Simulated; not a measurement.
# Cu: a response run at many settings

The task, for Cu: find the equilibrium cell, tighten the relaxation for response calculations and vary one setting at a time.

Method: DFT LDA, scalar-relativistic, plane waves, PAW.

## Step 1: The structure to begin with

The structure is tetragonal, space group I4/mmm (No. 139). Conventional cell: a = 2.886 Å, b = 2.886 Å, c = 2.752 Å, α = 90.00°, β = 90.00°, γ = 90.00°. Around Cu (site symmetry 4/mmm) lie 10 Cu at 2.46 to 2.75 Å.

As a file:

```cif
data_structure
_symmetry_space_group_name_H-M 'I4/mmm'
_symmetry_Int_Tables_number 139
_cell_length_a 2.8856
_cell_length_b 2.8856
_cell_length_c 2.7522
_cell_angle_alpha 90.000
_cell_angle_beta 90.000
_cell_angle_gamma 90.000
_cell_volume 22.92
loop_
_atom_site_label
_atom_site_type_symbol
_atom_site_symmetry_multiplicity
_atom_site_Wyckoff_symbol
_atom_site_fract_x
_atom_site_fract_y
_atom_site_fract_z
_atom_site_occupancy
Cu1 Cu 2 a 0.00000 0.00000 0.00000 1
```

Source of the structure: the Materials Project (structure only).

## Step 2: Probe: one point at the start

The input, input.yaml:

```yaml
crystal:
  lattice:
    - [-1.44279332, 1.44279332, 1.37608145]
    - [1.44279332, -1.44279332, 1.37608145]
    - [1.44279332, 1.44279332, -1.37608145]
  atoms:
    - { symbol: Cu, position: [0.0, 0.0, 0.0] }
basis:
  ecutwfc: 420
kpoints:
  mp_grid: { grid: [8, 8, 8] }
hamiltonian:
  xc: lda
scf:
  occupations: { method: gaussian, width: 0.1 }
output:
  forces: true
  stress: true
  eigenvalues: true
```

Run with:

```console
> dft run input.yaml --threads 1 --pin off --max-ram 3072MiB --backend cpu --events-out ev --progress --plain --runs-dir out
```

The log of the run, shortened:

```text
[...]
SCF converged after 6 iterations
Free energy (F): -6555.630691 eV
[...]
E sigma→0 (E₀):  -6555.628128 eV
Entropy (-TS):   -0.005125 eV (-5.125 meV/atom)
Fermi energy:    17.077781 eV
[...]
--- Forces (eV/Å), atoms counted from 1 ---
  atom   1  Cu     0.00000000     0.00000000     0.00000000
[...]
--- Stress (GPa, compression-positive) ---
       -7.669622       0.000000       0.000000
        0.000000      -7.669622       0.000000
        0.000000       0.000000      -7.545976
  P = ⅓ Tr σ = -7.6284 GPa (-76.284 kbar)
--- Band table (eV; the first three rows and the last of 59) ---
  k-point 0: bands = ["-94.8444", "-52.5891", "-52.5891", "-52.5839", "7.3416", "13.6303", "13.8365", "13.8365", "14.7353", "14.9412", "41.9410", "41.9410", "43.2178", "45.3676"]
[...]
```


From the probe: pressure -7.6 GPa, largest force 0.00 eV/Å, gap on this mesh none (metal). By this gap the next run takes a mesh of 20×20×20.

(Part 1 of 4 ends here.)

Cost: 13 of the runs behind this (1 unconverged or failed) lasted 0.7 s to 5.1 min of wall time each (median 2.5 min), on one thread of Intel Xeon Platinum 8488C (Sapphire Rapids) or Intel Xeon at 2.7 GHz. Of these: LDA single point, 0.7 s; LDA cell relaxation (2 runs), 29 to 40 s each; LDA elastic-constant run (8 runs), 2.5 s to 5.1 min each. Each time covers all that its run computed. The hosts were shared, and the program was a development build.
